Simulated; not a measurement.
# CO2: structure and electronic properties

Aim: for CO2, relax cell and atoms, compute bands, density of states and charges and locate the band edges and the effective masses.

Method: DFT r2SCAN, scalar-relativistic, plane waves, PAW.

### 1 The structure to begin with

Symmetry: P4_2/mnm, No. 136, tetragonal system. The conventional cell has a = 4.227 Å, b = 4.227 Å, c = 4.688 Å, α = 90.00°, β = 90.00°, γ = 90.00°. C (site symmetry mmm) has 2 O at 1.17 Å as nearest neighbours. O (site symmetry m2m) has 1 C at 1.17 Å as nearest neighbours.

Coordinates:

```
C O
1.0
     4.22721    0.00000    0.00000
     0.00000    4.22721    0.00000
     0.00000    0.00000    4.68777
C O
2 4
Direct
  0.50000 0.50000 0.50000
  0.00000 0.00000 0.00000
  0.30483 0.69517 0.50000
  0.69517 0.30483 0.50000
  0.19517 0.19517 0.00000
  0.80483 0.80483 0.00000
```

The structure comes from the Materials Project (structure only).

### 2 Quick check of gap, pressure and forces

The input, input.yaml:

```yaml
crystal:
  lattice:
    - [4.22721279, 0.0, 0.0]
    - [0.0, 4.22721279, 0.0]
    - [0.0, 0.0, 4.68777159]
  atoms:
    - { symbol: C, position: [0.5, 0.5, 0.5] }
    - { symbol: C, position: [0.0, 0.0, 0.0] }
    - { symbol: O, position: [0.30482686, 0.69517314, 0.5] }
    - { symbol: O, position: [0.69517314, 0.30482686, 0.5] }
    - { symbol: O, position: [0.19517314, 0.19517314, 0.0] }
    - { symbol: O, position: [0.80482686, 0.80482686, 0.0] }
basis:
  ecutwfc: 500
kpoints:
  mp_grid: { grid: [4, 4, 4] }
hamiltonian:
  xc: r2scan
scf:
  occupations: { method: gaussian, width: 0.1 }
output:
  forces: true
  stress: true
  eigenvalues: true
```

Started as:

```
> dft run input.yaml --threads 1 --pin off --max-ram 2560MiB --backend cpu --events-out ev --progress --plain --runs-dir out
```

What it wrote, cut to the lines that bear on the results:

```text
Warning: RAYON_NUM_THREADS=1 ignored (pool sized by the plan → 1); use --threads N
[...]
Pseudopotentials: kind: paw
Pseudopotential: C, paw, valence charge 4, recommended cutoff 500 eV (meta_gga), C.paw
Pseudopotential: O, paw, valence charge 6, recommended cutoff 500 eV (meta_gga), O.paw
Functional definition: r2SCAN
[...]
Crystal: 6 atoms, lattice volume = 83.767 Å³
Basis set: ecut = 500 eV, 2137 PW (Γ), exchange–correlation on 128×128×144 points (64 copies of the dense FFT grid, shifted against one another)
Bands: 22, of which v1, the nominal top of the filled ones, is band 16 counted from 1 (15 counted from 0)
Symmetry: 16 space group operations
[...]
SCF converged after 7 iterations
Free energy (F): -2775.391891 eV
[...]
E sigma→0 (E₀):  -2775.391891 eV
Fermi energy:    1.616439 eV
[...]
--- Forces (eV/Å), atoms counted from 1 ---
  atom   1  C      0.00000000    -0.00000000    -0.00000000
  atom   2  C      0.00000000    -0.00000000    -0.00000000
  atom   3  O      0.50581656    -0.50581656     0.00000000
  atom   4  O     -0.50581656     0.50581656    -0.00000000
  atom   5  O     -0.50581656    -0.50581656    -0.00000000
  atom   6  O      0.50581656     0.50581656     0.00000000
[...]
--- Stress (GPa, compression-positive) ---
       -2.703090       0.000000       0.000000
        0.000000      -2.703090       0.000000
        0.000000       0.000000       0.385546
  P = ⅓ Tr σ = -1.6735 GPa (-16.735 kbar)
--- Band table (eV; the first three rows and the last of 18) ---
[... band rows left out ...]
[...]
```

Run time: 4.1 s. Hardware: 1 thread of AMD EPYC 7R13 (Zen 3), shared host; peak memory 0.54 GiB.

The probe gives pressure -1.7 GPa, largest force 0.72 eV/Å, gap on this mesh 7.19 eV. By this gap the next run takes a mesh of 6×6×6 and a smearing of 0.02 eV.

### 3 Relaxing cell and atoms

Edit input.yaml of step 2 so:

```diff
@@ -15,3 +15,3 @@
 kpoints:
-  mp_grid: { grid: [4, 4, 4] }
+  mp_grid: { grid: [6, 6, 6] }
 hamiltonian:
@@ -19,3 +19,3 @@
 scf:
-  occupations: { method: gaussian, width: 0.1 }
+  occupations: { method: gaussian, width: 0.02 }
 output:
@@ -24 +24,10 @@
   eigenvalues: true
+  write_density: true
+  write_potential: true
+  elf: true
+  volumetric_format: npy
+relax:
+  adjacent_minimum: "off"
+  f_tol: 0.005
+  max_steps: 80
+  cell: { stress_tol: 0.05 }
```

Started as:

```
> dft run input.yaml --threads 1 --pin off --max-ram 2560MiB --backend cpu --events-out ev --progress --plain --runs-dir out
```

What it wrote:

```text
Warning: RAYON_NUM_THREADS=1 ignored (pool sized by the plan → 1); use --threads N
Engine: dft, x86_64-unknown-linux-gnu
[... 4 set-up lines as earlier in the session ...]
  parameter k0 = 0.174
  parameter k1 = 0.065
  parameter a1 = 4.9479
  exchange = r2scan_x(k0 = k0, k1 = k1, a1 = a1)
  correlation = r2scan_c
Crystal: 6 atoms, lattice volume = 83.767 Å³
Basis set: ecut = 500 eV, 2137 PW (Γ), exchange–correlation on 128×128×144 points (64 copies of the dense FFT grid, shifted against one another)
Bands: 22, of which v1, the nominal top of the filled ones, is band 16 counted from 1 (15 counted from 0)
[... 1 set-up line as earlier in the session ...]
Space group: P42/mnm (ITA 136), of the structure as read, at distance tolerance 4.4e-5 Å
k-points: 40 of 216
Non-local potential: C, projectors of the file, l = 0: 2, l = 1: 2, l = 2: 1
Non-local potential: O, projectors of the file, l = 0: 2, l = 1: 2, l = 2: 1
PAW form: soft (Blöchl's): semilocal exchange-correlation on the pseudo side does not see the compensation charge
PAW frozen core: C, regenerated for the run's functional (the file was generated under x = pbe(κ = 0.804, μ = 0.2195149727645171), c = pbe(β = 0.06672455060314922))
PAW frozen core: O, regenerated for the run's functional (the file was generated under x = pbe(κ = 0.804, μ = 0.2195149727645171), c = pbe(β = 0.06672455060314922))
PAW one-centre angular grid: C, 302 points (default); XC on 239 of its mesh's 2573 points in the sphere
PAW one-centre angular grid: O, 302 points (default); XC on 160 Gauss nodes
Initial density: superposition of atomic densities (neutral atoms: chi_scale 0, normalization atom), corrected by the library's trained network
Initial wavefunctions: pseudopotential atomic-orbital guess
Functional: x = r2scan, c = r2scan; τ floored in thin density (d = 2e-4 eV/Å³)
SCF iter   1: F=—  HF=-2775.357908 eV  |F-HF|=—  |Δ(HF+E_count)|=         —  Δρ=8.89e-3  dr2=4.71e-2  dr2_τ=9.76e-1  ethr=1.77e-3  ⟨swp⟩=6.2  Hψ=4402  notcnv=0
preconditioner: auto → Resta (q_TF=auto, 2.324 Å⁻¹)  ε∞=2.8  [insulator: Δε(μ)=7.211 eV  Ē_g=17.137 eV  σ=0.020 eV  W_gap=1.00  n_scr=18 (ndim 8)  ℏωp=23.0 eV  f_vac=0.142  D(μ)=0.00/eV (n_scr^D=0)  ε∞_Penn≈2.8]
SCF iter   2: F=—  HF=-2775.395629 eV  |F-HF|=—  |Δ(HF+E_count)|=   3.77e-2  Δρ=4.60e-3  dr2=6.06e-3  dr2_τ=2.02e-3  ethr=1.47e-4  ⟨swp⟩=2.0  Hψ=2001  notcnv=0  defer=63
SCF iter   3: F=—  HF=-2775.392272 eV  |F-HF|=—  |Δ(HF+E_count)|=   3.36e-3  Δρ=1.41e-3  dr2=1.02e-3  dr2_τ=2.14e-4  ethr=1.89e-5  ⟨swp⟩=2.1  Hψ=1597  notcnv=0  defer=63
SCF iter   4: F=—  HF=-2775.391910 eV  |F-HF|=—  |Δ(HF+E_count)|=   3.62e-4  Δρ=3.36e-4  dr2=5.43e-5  dr2_τ=7.05e-6  ethr=3.18e-6  ⟨swp⟩=2.9  Hψ=1548  notcnv=0  defer=63
SCF iter   5: F=—  HF=-2775.391927 eV  |F-HF|=—  |Δ(HF+E_count)|=   1.73e-5  Δρ=6.86e-5  dr2=3.34e-6  dr2_τ=8.43e-7  ethr=1.70e-7  ⟨swp⟩=2.6  Hψ=1514  notcnv=0  defer=63
SCF iter   6: F=—  HF=-2775.391929 eV  |F-HF|=—  |Δ(HF+E_count)|=   1.81e-6  Δρ=1.98e-5  dr2=2.91e-7  dr2_τ=1.41e-8  ethr=1.04e-8  ⟨swp⟩=2.9  Hψ=1458  notcnv=0  defer=63
SCF iter   7: F=-2775.391929 eV  HF=-2775.391929 eV  |F-HF|=9.95e-10  |Δ(HF+E_count)|=   3.49e-7  Δρ=3.99e-6  dr2=6.00e-9  dr2_τ=1.50e-9  ethr=3.13e-10  ⟨swp⟩=13.4  Hψ=6216  notcnv=0
SCF 1 converged in 7 iterations: F = -2775.391929 eV  dr2 = 6.00e-9
relax step   1: F+E_penalty+E_count = -2775.39192937 eV  Δ(F+E_penalty+E_count) = +0.000e0 eV  max|allowed force component| = 5.058e-1 eV/Å  Δτ_max = 0.0000 Å  P = -1.674 GPa  Ω = 83.767 Å³  (7 SCF iters, dr2 threshold 1.00e-7 eV, accepted)
Crystal: 6 atoms, lattice volume = 86.420 Å³
Basis set: ecut = 500 eV, 2193 PW (Γ), exchange–correlation on 128×128×144 points (64 copies of the dense FFT grid, shifted against one another)
Initial density: handed on by an earlier stage of this run
Initial wavefunctions: those handed on with the density
iter 1 solved again at ethr=1.94e-5 eV; its pass at ethr=3.10e-3 eV (dr2=6.20e-3 eV) is discarded
SCF iter   1: F=—  HF=-2775.335635 eV  |F-HF|=—  |Δ(HF+E_count)|=         —  Δρ=3.77e-3  dr2=4.52e-3  dr2_τ=7.65e-2  ethr=1.94e-5  ⟨swp⟩=2.1  Hψ=5230  notcnv=0
preconditioner: auto → Resta (q_TF=auto, 2.312 Å⁻¹)  ε∞=2.7  [insulator: Δε(μ)=7.162 eV  Ē_g=17.152 eV  σ=0.020 eV  W_gap=1.00  n_scr=18 (ndim 8)  ℏωp=22.6 eV  f_vac=0.177  D(μ)=0.00/eV (n_scr^D=0)  ε∞_Penn≈2.7]
SCF iter   2: F=—  HF=-2775.404886 eV  |F-HF|=—  |Δ(HF+E_count)|=   6.93e-2  Δρ=2.01e-3  dr2=1.07e-3  dr2_τ=1.10e-4  ethr=1.41e-5  ⟨swp⟩=3.0  Hψ=1886  notcnv=0
SCF iter   3: F=—  HF=-2775.404996 eV  |F-HF|=—  |Δ(HF+E_count)|=   1.10e-4  Δρ=3.07e-4  dr2=4.85e-5  dr2_τ=6.09e-6  ethr=3.35e-6  ⟨swp⟩=2.0  Hψ=1600  notcnv=0
SCF iter   4: F=—  HF=-2775.405044 eV  |F-HF|=—  |Δ(HF+E_count)|=   4.86e-5  Δρ=1.63e-4  dr2=2.38e-5  dr2_τ=2.80e-6  ethr=1.52e-7  ⟨swp⟩=2.0  Hψ=1527  notcnv=0
SCF iter   5: F=—  HF=-2775.405042 eV  |F-HF|=—  |Δ(HF+E_count)|=   2.70e-6  Δρ=4.52e-5  dr2=1.16e-6  dr2_τ=2.43e-7  ethr=7.45e-8  ⟨swp⟩=3.0  Hψ=1703  notcnv=0
SCF iter   6: F=-2775.405043 eV  HF=-2775.405043 eV  |F-HF|=2.04e-7  |Δ(HF+E_count)|=   1.00e-6  Δρ=1.50e-5  dr2=1.22e-7  dr2_τ=9.66e-9  ethr=1.87e-9  ⟨swp⟩=9.3  Hψ=6106  notcnv=0
SCF 2 converged in 6 iterations: F = -2775.405043 eV  dr2 = 1.22e-7
relax step   2: F+E_penalty+E_count = -2775.40504297 eV  Δ(F+E_penalty+E_count) = -1.311e-2 eV  max|allowed force component| = 1.472e-2 eV/Å  Δτ_max = 0.0195 Å  P = +0.083 GPa  Ω = 86.420 Å³  energy of the carried Pulay correction = -1.221e-3 eV  (6 SCF iters, dr2 threshold 6.00e-7 eV, accepted)
Crystal: 6 atoms, lattice volume = 87.703 Å³
Basis set: ecut = 500 eV, 2217 PW (Γ), exchange–correlation on 128×128×144 points (64 copies of the dense FFT grid, shifted against one another)
iter 1 solved again at ethr=4.71e-6 eV; its pass at ethr=3.10e-3 eV (dr2=1.51e-3 eV) is discarded
SCF iter   1: F=—  HF=-2775.393404 eV  |F-HF|=—  |Δ(HF+E_count)|=         —  Δρ=1.70e-3  dr2=1.11e-3  dr2_τ=1.42e-2  ethr=4.71e-6  ⟨swp⟩=2.0  Hψ=4921  notcnv=0
preconditioner: auto → Resta (q_TF=auto, 2.306 Å⁻¹)  ε∞=2.7  [insulator: Δε(μ)=7.207 eV  Ē_g=17.173 eV  σ=0.020 eV  W_gap=1.00  n_scr=18 (ndim 8)  ℏωp=22.4 eV  f_vac=0.181  D(μ)=0.00/eV (n_scr^D=0)  ε∞_Penn≈2.7]
SCF iter   2: F=—  HF=-2775.405350 eV  |F-HF|=—  |Δ(HF+E_count)|=   1.19e-2  Δρ=9.85e-4  dr2=2.52e-4  dr2_τ=3.57e-5  ethr=3.45e-6  ⟨swp⟩=2.0  Hψ=1760  notcnv=0
SCF iter   3: F=—  HF=-2775.405378 eV  |F-HF|=—  |Δ(HF+E_count)|=   2.76e-5  Δρ=1.80e-4  dr2=2.27e-5  dr2_τ=4.87e-6  ethr=7.87e-7  ⟨swp⟩=2.2  Hψ=1207  notcnv=0
SCF iter   4: F=—  HF=-2775.405386 eV  |F-HF|=—  |Δ(HF+E_count)|=   8.59e-6  Δρ=5.71e-5  dr2=1.35e-6  dr2_τ=1.47e-7  ethr=7.09e-8  ⟨swp⟩=2.8  Hψ=1653  notcnv=0
SCF iter   5: F=—  HF=-2775.405389 eV  |F-HF|=—  |Δ(HF+E_count)|=   2.12e-6  Δρ=2.45e-5  dr2=5.77e-7  dr2_τ=5.51e-8  ethr=4.23e-9  ⟨swp⟩=2.9  Hψ=1744  notcnv=0
SCF iter   6: F=-2775.405389 eV  HF=-2775.405389 eV  |F-HF|=2.78e-9  |Δ(HF+E_count)|=   4.55e-8  Δρ=4.46e-6  dr2=1.71e-8  dr2_τ=1.02e-9  ethr=7.86e-11  ⟨swp⟩=6.8  Hψ=5872  notcnv=0
SCF 3 converged in 6 iterations: F = -2775.405389 eV  dr2 = 1.71e-8
relax step   3: F+E_penalty+E_count = -2775.40538864 eV  Δ(F+E_penalty+E_count) = -3.457e-4 eV  max|allowed force component| = 3.405e-2 eV/Å  Δτ_max = 0.0081 Å  P = +0.169 GPa  Ω = 87.703 Å³  energy of the carried Pulay correction = -1.799e-3 eV  (6 SCF iters, dr2 threshold 2.51e-8 eV, accepted)
[... 10 lines left out ...]
relax step   4: F+E_penalty+E_count = -2775.40544023 eV  Δ(F+E_penalty+E_count) = -5.159e-5 eV  max|allowed force component| = 1.940e-2 eV/Å  Δτ_max = 0.0050 Å  P = +0.061 GPa  Ω = 88.367 Å³  energy of the carried Pulay correction = -2.094e-3 eV  (5 SCF iters, dr2 threshold 1.97e-7 eV, accepted)
[... 11 lines left out ...]
relax step   5: F+E_penalty+E_count = -2775.40580154 eV  Δ(F+E_penalty+E_count) = -3.613e-4 eV  max|allowed force component| = 2.268e-3 eV/Å  Δτ_max = 0.0046 Å  P = -0.001 GPa  Ω = 88.428 Å³  energy of the carried Pulay correction = -2.121e-3 eV  (6 SCF iters, dr2 threshold 4.68e-8 eV, accepted)
[... 12 lines left out ...]
relax step   6: F+E_penalty+E_count = -2775.40595965 eV  Δ(F+E_penalty+E_count) = -1.581e-4 eV  max|allowed force component| = 1.786e-3 eV/Å  Δτ_max = 0.0055 Å  P = +0.005 GPa  Ω = 88.459 Å³  energy of the carried Pulay correction = -2.135e-3 eV  (7 SCF iters, dr2 threshold 6.33e-9 eV, accepted)
Initial wavefunctions: pseudopotential atomic-orbital guess (no wavefunctions were taken with the density)
iter 1 solved again at ethr=2.02e-7 eV; its pass at ethr=3.10e-3 eV (dr2=6.45e-5 eV) is discarded
SCF iter   1: F=—  HF=-2775.406506 eV  |F-HF|=—  |Δ(HF+E_count)|=         —  Δρ=2.88e-4  dr2=2.69e-6  dr2_τ=7.59e-6  ethr=2.02e-7  ⟨swp⟩=3.7  Hψ=7080  notcnv=0
preconditioner: auto → Resta (q_TF=auto, 2.303 Å⁻¹)  ε∞=2.7  [insulator: Δε(μ)=7.293 eV  Ē_g=17.191 eV  σ=0.020 eV  W_gap=1.00  n_scr=18 (ndim 8)  ℏωp=22.3 eV  f_vac=0.177  D(μ)=0.00/eV (n_scr^D=0)  ε∞_Penn≈2.7]
SCF iter   2: F=—  HF=-2775.407897 eV  |F-HF|=—  |Δ(HF+E_count)|=   1.39e-3  Δρ=1.47e-4  dr2=6.93e-7  dr2_τ=1.38e-5  ethr=8.41e-9  ⟨swp⟩=2.4  Hψ=1796  notcnv=0
SCF iter   3: F=—  HF=-2775.407940 eV  |F-HF|=—  |Δ(HF+E_count)|=   4.31e-5  Δρ=7.49e-6  dr2=2.19e-8  dr2_τ=1.94e-8  ethr=2.17e-9  ⟨swp⟩=2.1  Hψ=1524  notcnv=0
SCF iter   4: F=—  HF=-2775.407941 eV  |F-HF|=—  |Δ(HF+E_count)|=   9.69e-8  Δρ=1.76e-6  dr2=1.70e-9  dr2_τ=4.93e-10  ethr=6.85e-11  ⟨swp⟩=2.0  Hψ=1519  notcnv=0
SCF iter   5: F=—  HF=-2775.407941 eV  |F-HF|=—  |Δ(HF+E_count)|=   3.56e-9  Δρ=9.71e-7  dr2=3.19e-10  dr2_τ=2.53e-10  ethr=5.31e-12  ⟨swp⟩=2.1  Hψ=1434  notcnv=0
SCF iter   6: F=-2775.407941 eV  HF=-2775.407941 eV  |F-HF|=2.73e-11  |Δ(HF+E_count)|=  7.98e-10  Δρ=2.27e-7  dr2=1.10e-11  dr2_τ=1.33e-11  ethr=1.00e-12  ⟨swp⟩=6.9  Hψ=4392  notcnv=0
SCF 7 converged in 6 iterations: F = -2775.407941 eV  dr2 = 1.10e-11
relax step   7: F+E_penalty+E_count = -2775.40794052 eV  Δ(F+E_penalty+E_count) = -1.981e-3 eV  max|allowed force component| = 4.788e-4 eV/Å  Δτ_max = 0.0000 Å  P = -0.004 GPa  Ω = 88.459 Å³  stress off target by 1.02e-2 GPa  SCF on the basis re-selected at this cell (its energy is not comparable with the rows above)  (6 SCF iters)
basis re-selected at this cell: Δ(F+E_penalty+E_count) = -1.981e-3 eV, ΔP = -0.009 GPa vs the last step (what re-selecting the basis moved, of the pressure what is left beyond the Pulay correction that the steps carried, after the strain that the cell walked since its last selection, with what the two solves' SCF thresholds leave and, on support functions, any second-order correction that the steps lacked; it is no measure of the basis error at this ecutwfc). This SCF's stress stands 1.02e-2 GPa from its target on what of the cell is left free (relax.cell.stress_tol is 5.00e-2 GPa) and its largest allowed force component is 4.79e-4 eV/Å (relax.f_tol is 5.00e-3 eV/Å): within both
SCF converged after 6 iterations
Free energy (F): -2775.407941 eV
Harris-Foulkes:  -2775.407941 eV  (|F-HF|=2.73e-11)
Internal energy: -2775.407941 eV  (E = F + TS)
E sigma→0 (E₀):  -2775.407941 eV
Fermi energy:    1.169819 eV
--- Per-component energies (eV) ---
  E_band       = -324.754125
  E_kinetic    = 874.070747
  E_local      = -2406.589955  (includes V_loc(G=0)·N_el)
  E_nonlocal   = 247.354001
  E_hartree    = 815.000112
  E_xc         = -378.719608
  E_vxc        = -544.743179  (∫ρ·V_xc dr)
  E_paw        = -842.668969  (= ΣΔE_a)
  E_vpaw       = -162.685252  (= ΣTr[D̂ρ^β])
  E_aug_tail   = 0.004143  (compensation charges beyond the density's cutoff)
  E_vtau       = 37.835157  (kinetic-family band-sum trace: ∫τ·v_τ [+ j·A + Jᵃ·Aᵃ] dr)
  E_ewald      = -1083.681101
  E_core_change = -0.177311  (= ΣΔE_core)
  E_smearing   = -0.000000  (= −TS)
  E_closure    = 0.000000  (closes the sum)
  Σ components = -2775.407941   (vs F -2775.407941, Δ=0.00e0)
--- Forces (eV/Å), atoms counted from 1 ---
  atom   1  C      0.00000000     0.00000000     0.00000000
  atom   2  C      0.00000000     0.00000000     0.00000000
  atom   3  O     -0.00047882     0.00047882     0.00000000
  atom   4  O      0.00047882    -0.00047882    -0.00000000
  atom   5  O      0.00047882     0.00047882    -0.00000000
  atom   6  O     -0.00047882    -0.00047882     0.00000000
  max |Σ_I F_I| component: 1.73e-17 eV/Å
--- Stress (GPa, compression-positive) ---
       -0.000265       0.000000       0.000000
        0.000000      -0.000265       0.000000
        0.000000       0.000000      -0.010235
  P = ⅓ Tr σ = -0.0036 GPa (-0.036 kbar)
--- Band table (eV; the first three rows and the last of 40) ---
  k-point 0: bands = ["-24.3084", "-24.0508", "-23.0519", "-23.0519", "-8.3179", "-7.9854", "-7.2364", "-6.9023", "-6.9023", "-6.1395", "-6.1395", "-6.0364", "-3.6605", "-2.8567", "-2.8567", "-2.8444", "4.8140", "5.9996", "6.4123", "6.4123", "7.5133", "9.2840"]
  k-point 1: bands = ["-24.2911", "-24.0680", "-23.0517", "-23.0517", "-8.3319", "-8.0343", "-7.1327", "-6.8669", "-6.8669", "-6.1852", "-6.1852", "-6.1054", "-3.6091", "-2.9026", "-2.8589", "-2.8589", "5.0485", "6.1050", "6.4449", "6.4449", "7.3333", "8.9884"]
  k-point 2: bands = ["-24.2439", "-24.1150", "-23.0512", "-23.0512", "-8.3314", "-8.1507", "-6.8801", "-6.7774", "-6.7774", "-6.2985", "-6.2954", "-6.2954", "-3.4665", "-3.0589", "-2.8634", "-2.8634", "5.6544", "6.4565", "6.5098", "6.5098", "6.8948", "8.1632"]
  k-point 39: bands = ["-24.1232", "-24.1232", "-23.1043", "-23.1043", "-8.2860", "-8.2860", "-6.9521", "-6.9521", "-6.8627", "-6.8627", "-6.3913", "-6.3913", "-2.8887", "-2.8887", "-2.4744", "-2.4744", "6.1834", "6.1834", "6.7828", "6.7828", "9.7096", "9.7096"]
--- Relaxed structure (6 steps of the walk, 6 accepted, 1 SCFs on fresh bases) ---
  F+E_penalty+E_count = -2775.40794052 eV   max|allowed force component| = 4.788e-4 eV/Å   (the final SCF, on the basis selected at the relaxed cell)
  cell:  # Å, volume = 88.4588 Å³
    - [4.363580523238404, 1.4885372085263174e-33, -9.070779835492074e-34]
    - [2.604940114921055e-33, 4.363580523238404, -4.608069288113697e-34]
    - [-8.511504746719e-34, -5.110122760953066e-34, 4.6457402188155745]
  atoms:
    - { symbol: C, position: [0.5, 0.5, 0.5] }
    - { symbol: C, position: [-1.3679017058871585e-19, -1.8808648455949608e-19, 1.5175492628485157e-33] }
    - { symbol: O, position: [0.31197339526517237, 0.6880266047348276, 0.5] }
    - { symbol: O, position: [0.6880266047348276, 0.31197339526517237, 0.5] }
    - { symbol: O, position: [0.18802660473482763, 0.18802660473482763, 1.9017811183642202e-33] }
    - { symbol: O, position: [0.8119733952651723, 0.8119733952651723, 8.64406758871897e-34] }
```

It took 53 s on 1 thread of AMD EPYC 7R13 (Zen 3), shared host; peak memory 0.59 GiB.

The steps of the relaxation:

| step | E - E(step 1) (eV/cell) | largest force component (eV/Å) | pressure (GPa) | volume (Å³) |
| --- | --- | --- | --- | --- |
| 1 | 0.0000 | 0.5058 | -1.67 | 83.77 |
| 2 | -0.0131 | 0.0147 | 0.08 | 86.42 |
| 3 | -0.0135 | 0.0341 | 0.17 | 87.70 |
| 4 | -0.0135 | 0.0194 | 0.06 | 88.37 |
| 5 | -0.0139 | 0.0023 | 0.00 | 88.43 |
| 6 | -0.0140 | 0.0018 | 0.00 | 88.46 |
| 7 | -0.0160 | 0.0005 | 0.00 | 88.46 |

Step 1 is the start. Step 7 repeats the geometry before it on a plane-wave basis chosen anew for that cell, so its energy need not be comparable with the rows above.

|  | before | after | change |
| --- | --- | --- | --- |
| a (Å) | 4.227 | 4.364 | +3.2 % |
| b (Å) | 4.227 | 4.364 | +3.2 % |
| c (Å) | 4.688 | 4.646 | -0.9 % |
| volume (Å³/atom) | 13.96 | 14.74 | +5.6 % |
| shortest distance (Å) | 1.167 | 1.160 | -0.6 % |
| space group (0.01 Å) | P4_2/mnm | P4_2/mnm | same |

The run keeps the 16 symmetry operations of the start, so it could not have lowered the symmetry.

Density in a lattice plane of the grid's cell (edges 4.36 and 4.36 Å, at 0.000 of the third edge), which holds C and O.

Ten even steps from '0' (0.01 e/Å³) to '9' (7.19 e/Å³):
```
221100000000000001223333
211000000000000012466543
210000000000000024799753
100000000000000025899752
000000000000000013688631
000000000000000001344310
000000000000000000111100
000000000000000000000000
000000000000000000000000
000000000000000000000000
000000000000000000000000
000000000000000000000000
000111100000000000000000
001344310000000000000000
013688631000000000000000
125799852000000000000000
235799742000000000000001
234566421000000000000011
233332210000000000000112
222211000000000000011222
```
Columns run along the first of these edges and rows up along the second, over one cell in 24 and 20 even steps from the bottom left corner. Atoms in the plane (fractional): C at (1.00, 1.00), O at (0.19, 0.19), O at (0.81, 0.81).

ELF in the same plane.

Values, 12 rows by 12 columns:
```
0.50 0.48 0.57 0.40 0.19 0.02 0.02 0.54 0.80 0.77 0.70 0.79
0.77 0.57 0.33 0.13 0.03 0.01 0.12 0.71 0.87 0.66 0.29 0.70
0.68 0.40 0.13 0.03 0.00 0.01 0.15 0.68 0.87 0.80 0.66 0.77
0.56 0.19 0.03 0.00 0.00 0.00 0.06 0.50 0.78 0.87 0.87 0.80
0.17 0.02 0.01 0.01 0.00 0.00 0.01 0.15 0.50 0.68 0.71 0.54
0.01 0.02 0.12 0.15 0.06 0.01 0.00 0.01 0.06 0.15 0.12 0.02
0.17 0.54 0.71 0.68 0.50 0.15 0.01 0.00 0.00 0.01 0.01 0.02
0.56 0.80 0.87 0.87 0.78 0.50 0.06 0.00 0.00 0.00 0.03 0.19
0.68 0.77 0.66 0.80 0.87 0.68 0.15 0.01 0.00 0.03 0.13 0.40
0.77 0.70 0.29 0.66 0.87 0.71 0.12 0.01 0.03 0.13 0.33 0.57
0.50 0.79 0.70 0.77 0.80 0.54 0.02 0.02 0.19 0.40 0.57 0.48
0.00 0.50 0.77 0.68 0.56 0.17 0.01 0.17 0.56 0.68 0.77 0.50
```
Columns run along the first of these edges and rows up along the second, over one cell in 12 and 12 even steps from the bottom left corner. Atoms in the plane (fractional): C at (1.00, 1.00), O at (0.19, 0.19), O at (0.81, 0.81).

Both are smooth fields of the valence electrons: close to the nuclei they are not physical.

The highest ELF values outside the cores: 0.88 beside O, off the lines to its neighbours, 0.6 Å from O; 0.82 on the C–O line, 0.6 Å from C.

(Continued in part 2 of 3.)
